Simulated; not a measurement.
**F3GeH3OSi: single points with varied inputs**

Aim: run F3GeH3OSi under a spread of inputs, and see what each costs and gives.

Program: an electronic-structure code, Gaussian basis. Level of theory: the settings change from run to run. These are calculated values, not measurements.

### Step 1. The geometry

The geometry comes from an earlier relaxation with PBE0-D4 in a triple-zeta def2 set; it is a stationary point, not always the lowest conformer.

9 atoms, charge 0, spin multiplicity 1.

Atoms are counted from 1 here; the program's logs count them from 0.

Bond lengths: F1–Ge2 1.698 Å, Ge2–F3 1.703 Å, Ge2–F4 1.698 Å, Ge2–O5 1.712 Å, O5–Si6 1.659 Å, Si6–H7 1.483 Å, Si6–H8 1.483 Å, Si6–H9 1.479 Å. Angles: F1–Ge2–F3 108.0°, F1–Ge2–F4 107.5°, F1–Ge2–O5 110.8°, F3–Ge2–F4 108.0°, F3–Ge2–O5 111.5°, F4–Ge2–O5 110.8°, Ge2–O5–Si6 137.6°, O5–Si6–H7 109.7°, O5–Si6–H8 109.7°, O5–Si6–H9 106.2°, H7–Si6–H8 109.8°, H7–Si6–H9 110.7°, H8–Si6–H9 110.7°.

### Step 2. BLYP/aug-cc-pVDZ

Set apart from the defaults: multiplicity 3, atoms shaken by 0.08 Å, the search for lower states set to off.

The input, in.yaml:

```yaml
crystal:
  periodic: [false, false, false]
  atoms:
    - {symbol: F, position_ang: [2.719306, -0.819391, -0.105598]}
    - {symbol: Ge, position_ang: [1.293376, -0.784208, -0.677980]}
    - {symbol: F, position_ang: [1.007625, 0.051521, -2.114129]}
    - {symbol: F, position_ang: [0.823485, -2.377900, -1.147321]}
    - {symbol: O, position_ang: [-0.012013, -0.266672, 0.752610]}
    - {symbol: Si, position_ang: [-1.099370, 0.842903, 0.675895]}
    - {symbol: H, position_ang: [-2.058221, 0.563691, -0.276888]}
    - {symbol: H, position_ang: [-0.509164, 2.185254, 0.614102]}
    - {symbol: H, position_ang: [-1.715162, 0.557280, 2.077493]}
basis:
  gaussian: {orbitals: aug-cc-pVDZ}
magnetization: {spin_polarized: true, initial_magnetization: 2}
hamiltonian: {xc: {name: BLYP}}
scf: {lower_state_search: off}
output: {forces: true}
```

Command:

```
dft run in.yaml --threads 4 --pin off --events-out ev --progress --plain --max-ram 11315MiB
```

What it wrote (excerpt; [...] marks lines left out):

```text
Functional definition: BLYP
  name "BLYP"
  cite "Becke, Phys. Rev. A 38, 3098 (1988) doi:10.1103/PhysRevA.38.3098"
  cite "Lee, Yang & Parr, Phys. Rev. B 37, 785 (1988) doi:10.1103/PhysRevB.37.785"
[...]
1687 factors; their error is unknown
[...]
mean field -74640.54823274 eV, -2742.9895543724 hartree, gradient 2.2e-6 eV, S^2 2.004189; 0 other end points of the search recorded, 0 dependent functions left out
[...]
reference -74640.54871051 eV, -2742.9895719303 hartree; 43, 41 occupied and 139, 141 virtual orbitals, 1687 factors
Total energy: -74640.54871051 eV, -2742.9895719303 hartree
Atom 0 at     2.719306    -0.819391    -0.105598 Å, force    11.243389    -0.480951     4.148906 eV/Å
Atom 1 at     1.293376    -0.784208    -0.677980 Å, force    -8.564750    -0.244098    -1.465118 eV/Å
Atom 2 at     1.007625     0.051521    -2.114129 Å, force    -0.422788     2.244234    -3.908248 eV/Å
Atom 3 at     0.823485    -2.377900    -1.147321 Å, force    -0.438098    -2.256478    -0.476580 eV/Å
Atom 4 at    -0.012013    -0.266672     0.752610 Å, force     2.135756    -3.042861     1.732268 eV/Å
Atom 5 at    -1.099370     0.842903     0.675895 Å, force    -1.878359     3.299287     1.229404 eV/Å
Atom 6 at    -2.058221     0.563691    -0.276888 Å, force    -2.079283    -0.449162    -1.700050 eV/Å
Atom 7 at    -0.509164     2.185254     0.614102 Å, force     0.133511     0.746437     0.259500 eV/Å
Atom 8 at    -1.715162     0.557280     2.077493 Å, force    -0.129378     0.183594     0.179919 eV/Å
Dipole moment:    -0.680175     0.624049     0.640166 e Å
Checks for a lower state left out: stability, starts, cluster_reference, orbital_swaps, neighbouring_geometries, increment
```

Wall time 5.5 s (4 threads of Arm Neoverse V2, shared host); peak memory 0.31 GiB.

Largest force 11.994 eV/Å, dipole 5.40 D, ⟨S²⟩ 2.004.

### Step 3. wB97M-V/def2-TZVPP

Set apart from the defaults: atoms shaken by 0.03 Å.

The input, in.yaml:

```yaml
crystal:
  periodic: [false, false, false]
  atoms:
    - {symbol: F, position_ang: [2.664163, -0.746719, -0.033315]}
    - {symbol: Ge, position_ang: [1.057796, -0.867570, -0.643781]}
    - {symbol: F, position_ang: [0.973713, 0.163405, -2.033529]}
    - {symbol: F, position_ang: [0.844105, -2.424814, -1.142531]}
    - {symbol: O, position_ang: [-0.024552, -0.400169, 0.543628]}
    - {symbol: Si, position_ang: [-1.126925, 0.823441, 0.773171]}
    - {symbol: H, position_ang: [-2.217557, 0.727523, -0.240564]}
    - {symbol: H, position_ang: [-0.517713, 2.156959, 0.653290]}
    - {symbol: H, position_ang: [-1.669782, 0.640577, 2.048655]}
basis:
  gaussian: {orbitals: def2-TZVPP}
hamiltonian: {xc: {name: wB97M-V}}
output: {forces: true}
```

Same command.

What it wrote (excerpt; [...] marks lines left out):

```text
Functional definition: wB97M-V
  name "wB97M-V"
  cite "Mardirossian & Head-Gordon, J. Chem. Phys. 144, 214110 (2016) doi:10.1063/1.4952647"
  cite "Becke, J. Chem. Phys. 107, 8554 (1997) doi:10.1063/1.475007"
  cite "Vydrov & Van Voorhis, J. Chem. Phys. 133, 244103 (2010) doi:10.1063/1.3521275"
  # Of w^i u^j: cxij and so on, Table III.
[...]
  gx(w, u) = 1 - cx + cx01*u + cx10*w
  gss(w, u) = css00 + css04*u^4 + css10*w + css20*w^2 + css43*w^4*u^3
  gos(w, u) = cos00 + cos10*w + (cos20 + cos21*u)*w^2 + (cos60 + cos61*u)*w^6
[...]
      + integral(e_c_pw_mod_opposite_spin*gos(b97_w_opposite, b97_u_opposite)) + vv10(b, c)
1473 factors; their error is unknown
283 factors; integrals over basis functions are off by at most 9.6e-6 eV
[...]
Total energy: -74645.90040964 eV, -2743.1862432458 hartree
Atom 0 at     2.664163    -0.746719    -0.033315 Å, force    -0.496656    -0.052548    -0.223818 eV/Å
Atom 1 at     1.057796    -0.867570    -0.643781 Å, force     1.977684     1.852374    -0.781876 eV/Å
Atom 2 at     0.973713     0.163405    -2.033529 Å, force    -0.037234    -0.422476     0.571233 eV/Å
Atom 3 at     0.844105    -2.424814    -1.142531 Å, force    -0.327273    -1.813248    -0.577555 eV/Å
Atom 4 at    -0.024552    -0.400169     0.543628 Å, force    -1.031851     0.514142     0.942380 eV/Å
Atom 5 at    -1.126925     0.823441     0.773171 Å, force    -0.034815     0.252730    -1.548741 eV/Å
Atom 6 at    -2.217557     0.727523    -0.240564 Å, force     0.287711    -0.056015     0.150719 eV/Å
Atom 7 at    -0.517713     2.156959     0.653290 Å, force     0.190962    -0.046810    -0.004105 eV/Å
Atom 8 at    -1.669782     0.640577     2.048655 Å, force    -0.528527    -0.228150     1.471763 eV/Å
Dipole moment:    -0.373641     0.161242     0.239479 e Å
```

Wall time 15 s (4 threads of Arm Neoverse V2, shared host); peak memory 1 GiB.

Largest force 2.820 eV/Å, dipole 2.27 D.

### Step 4. B97/def2-SVPD

Options: a grid of angular degree 23, finite nuclei.

The input, in.yaml:

```yaml
crystal:
  periodic: [false, false, false]
  atoms:
    - {symbol: F, position_ang: [2.718574, -0.752049, -0.074700]}
    - {symbol: Ge, position_ang: [1.120211, -0.847081, -0.638913]}
    - {symbol: F, position_ang: [0.995473, 0.123512, -2.033118]}
    - {symbol: F, position_ang: [0.833348, -2.457503, -1.093445]}
    - {symbol: O, position_ang: [0.016929, -0.350010, 0.571754]}
    - {symbol: Si, position_ang: [-1.148665, 0.814325, 0.763076]}
    - {symbol: H, position_ang: [-2.201558, 0.642151, -0.267011]}
    - {symbol: H, position_ang: [-0.537218, 2.159501, 0.636436]}
    - {symbol: H, position_ang: [-1.708493, 0.620854, 2.118819]}
basis:
  gaussian: {orbitals: def2-SVPD, final_grid: {core_spheres: 8, valence_spheres: 7, degree: 23}, nuclear_model: gaussian}
hamiltonian: {xc: {name: B97}}
output: {forces: true}
```

Launched as before.

What it wrote (excerpt; [...] marks lines left out):

```text
Functional definition: B97
  name "B97"
  cite "Becke, J. Chem. Phys. 107, 8554 (1997) doi:10.1063/1.475007"
[...]
      + integral(e_c_pw_opposite_spin*poly(b97_u_opposite, cos0, cos1, cos2))
1717 factors; integrals over basis functions are off by at most 8.3e-4 eV
[...]
mean field -74622.49122466 eV, -2742.3259715648 hartree, gradient 3.6e-5 eV, S^2 0.000000; 0 other end points of the search recorded, 0 dependent functions left out
[...]
reference -74622.49125292 eV, -2742.3259726037 hartree; 42, 42 occupied and 136, 136 virtual orbitals, 1717 factors
Total energy: -74622.49125292 eV, -2742.3259726037 hartree
Atom 0 at     2.718574    -0.752049    -0.074700 Å, force     0.782742     0.038633     0.261824 eV/Å
Atom 1 at     1.120211    -0.847081    -0.638913 Å, force    -0.234821     0.085234     0.290882 eV/Å
Atom 2 at     0.995473     0.123512    -2.033118 Å, force    -0.059375     0.461793    -0.663791 eV/Å
Atom 3 at     0.833348    -2.457503    -1.093445 Å, force    -0.126240    -0.782489    -0.229204 eV/Å
Atom 4 at     0.016929    -0.350010     0.571754 Å, force     0.480469    -0.619009     0.157539 eV/Å
Atom 5 at    -1.148665     0.814325     0.763076 Å, force    -0.770182     0.745733     0.167867 eV/Å
Atom 6 at    -2.201558     0.642151    -0.267011 Å, force    -0.082345    -0.018651    -0.084605 eV/Å
Atom 7 at    -0.537218     2.159501     0.636436 Å, force     0.053695     0.105126    -0.009916 eV/Å
Atom 8 at    -1.708493     0.620854     2.118819 Å, force    -0.043945    -0.016369     0.109405 eV/Å
Dipole moment:    -0.328836     0.239277     0.205703 e Å
```

It took 3.7 s on 4 threads of Arm Neoverse V2, shared host; peak memory 0.58 GiB.

Largest force 1.085 eV/Å, dipole 2.19 D.

### Step 5. RPBE/aug-cc-pVTZ

This run has atoms shaken by 0.15 Å, D3(BJ) with three-body dispersion, the search for lower states set to off.

The input, in.yaml:

```yaml
crystal:
  periodic: [false, false, false]
  atoms:
    - {symbol: F, position_ang: [2.771284, -0.772443, -0.119701]}
    - {symbol: Ge, position_ang: [1.358573, -0.772275, -0.279588]}
    - {symbol: F, position_ang: [1.145932, 0.088296, -2.162811]}
    - {symbol: F, position_ang: [0.786196, -2.479027, -1.086466]}
    - {symbol: O, position_ang: [0.062547, -0.567565, 0.628353]}
    - {symbol: Si, position_ang: [-1.325346, 1.271534, 0.662009]}
    - {symbol: H, position_ang: [-1.983029, 0.715507, -0.289870]}
    - {symbol: H, position_ang: [-0.470492, 2.038600, 0.493852]}
    - {symbol: H, position_ang: [-1.700939, 0.754920, 2.133400]}
basis:
  gaussian: {orbitals: aug-cc-pVTZ}
hamiltonian: {xc: {name: RPBE}, dispersion: d3bjatm}
scf: {lower_state_search: off}
```

The command is unchanged.

What it wrote (excerpt; [...] marks lines left out):

```text
Functional definition: RPBE
  name "RPBE"
  cite "Hammer, Hansen & Nørskov, Phys. Rev. B 59, 7413 (1999) doi:10.1103/PhysRevB.59.7413"
  cite "Perdew, Burke & Ernzerhof, Phys. Rev. Lett. 77, 3865 (1996) doi:10.1103/PhysRevLett.77.3865"
[...]
1798 factors; their error is unknown
[...]
mean field -74639.09240479 eV, -2742.9360536820 hartree, gradient 6.9e-6 eV, S^2 0.000000; 0 other end points of the search recorded, 0 dependent functions left out
reference -74639.09246422 eV, -2742.9360558660 hartree; 42, 42 occupied and 320, 320 virtual orbitals, 1798 factors
Total energy: -74640.13670473 eV, -2742.9744309972 hartree
Checks for a lower state left out: stability, starts, cluster_reference, orbital_swaps, neighbouring_geometries, increment
```

Run time: 3.4 s. Hardware: 4 threads of Arm Neoverse V2, shared host; peak memory 0.74 GiB.

### Step 6. LC-wPBE/def2-SVP

Options: charge -1, multiplicity 2.

The input, in.yaml:

```yaml
crystal:
  periodic: [false, false, false]
  atoms:
    - {symbol: F, position_ang: [2.718574, -0.752049, -0.074700]}
    - {symbol: Ge, position_ang: [1.120211, -0.847081, -0.638913]}
    - {symbol: F, position_ang: [0.995473, 0.123512, -2.033118]}
    - {symbol: F, position_ang: [0.833348, -2.457503, -1.093445]}
    - {symbol: O, position_ang: [0.016929, -0.350010, 0.571754]}
    - {symbol: Si, position_ang: [-1.148665, 0.814325, 0.763076]}
    - {symbol: H, position_ang: [-2.201558, 0.642151, -0.267011]}
    - {symbol: H, position_ang: [-0.537218, 2.159501, 0.636436]}
    - {symbol: H, position_ang: [-1.708493, 0.620854, 2.118819]}
basis:
  gaussian: {orbitals: def2-SVP}
total_charge: -1
magnetization: {spin_polarized: true, initial_magnetization: 1}
hamiltonian: {xc: {name: LC-wPBE}}
output: {forces: true}
```

The command is unchanged.

What it wrote (excerpt; [...] marks lines left out):

```text
Functional definition: LC-wPBE
  name "LC-wPBE"
  cite "Vydrov & Scuseria, J. Chem. Phys. 125, 234109 (2006) doi:10.1063/1.2409292"
  cite "Heyd & Scuseria, J. Chem. Phys. 120, 7274 (2004) doi:10.1063/1.1668634"
  cite "Ernzerhof & Perdew, J. Chem. Phys. 109, 3313 (1998) doi:10.1063/1.476928"
  cite "Perdew, Burke & Ernzerhof, Phys. Rev. Lett. 77, 3865 (1996) doi:10.1103/PhysRevLett.77.3865"
  parent pbe
[...]
1308 factors; their error is unknown
358 factors; integrals over basis functions are off by at most 1.0e-5 eV
[...]
mean field -74612.50894452 eV, -2741.9591295361 hartree, gradient 2.4e-5 eV, S^2 0.754060; 2 other end points of the search recorded, 0 dependent functions left out
[...]
reference -74612.50894453 eV, -2741.9591295365 hartree; 43, 42 occupied and 78, 79 virtual orbitals, 1308 factors
Total energy: -74612.50894453 eV, -2741.9591295365 hartree
Atom 0 at     2.718574    -0.752049    -0.074700 Å, force     2.723738    -0.009267     0.741502 eV/Å
Atom 1 at     1.120211    -0.847081    -0.638913 Å, force    -0.440579     0.456828     0.036404 eV/Å
Atom 2 at     0.995473     0.123512    -2.033118 Å, force     0.042318     1.403510    -2.424323 eV/Å
Atom 3 at     0.833348    -2.457503    -1.093445 Å, force    -0.227501    -2.681574    -0.854224 eV/Å
Atom 4 at     0.016929    -0.350010     0.571754 Å, force    -1.642118     0.333688     2.494877 eV/Å
Atom 5 at    -1.148665     0.814325     0.763076 Å, force     0.359580    -0.257077    -0.230069 eV/Å
Atom 6 at    -2.201558     0.642151    -0.267011 Å, force    -0.363235     0.180496    -0.057592 eV/Å
Atom 7 at    -0.537218     2.159501     0.636436 Å, force    -0.147939     0.377471     0.060642 eV/Å
Atom 8 at    -1.708493     0.620854     2.118819 Å, force    -0.304265     0.195924     0.232785 eV/Å
Dipole moment:     0.010211    -0.002089    -0.014995 e Å
```

Wall time 3.9 s (4 threads of Arm Neoverse V2, shared host); peak memory 0.3 GiB.

Largest force 3.005 eV/Å, ⟨S²⟩ 0.754.

(Continued in part 2 of 2.)
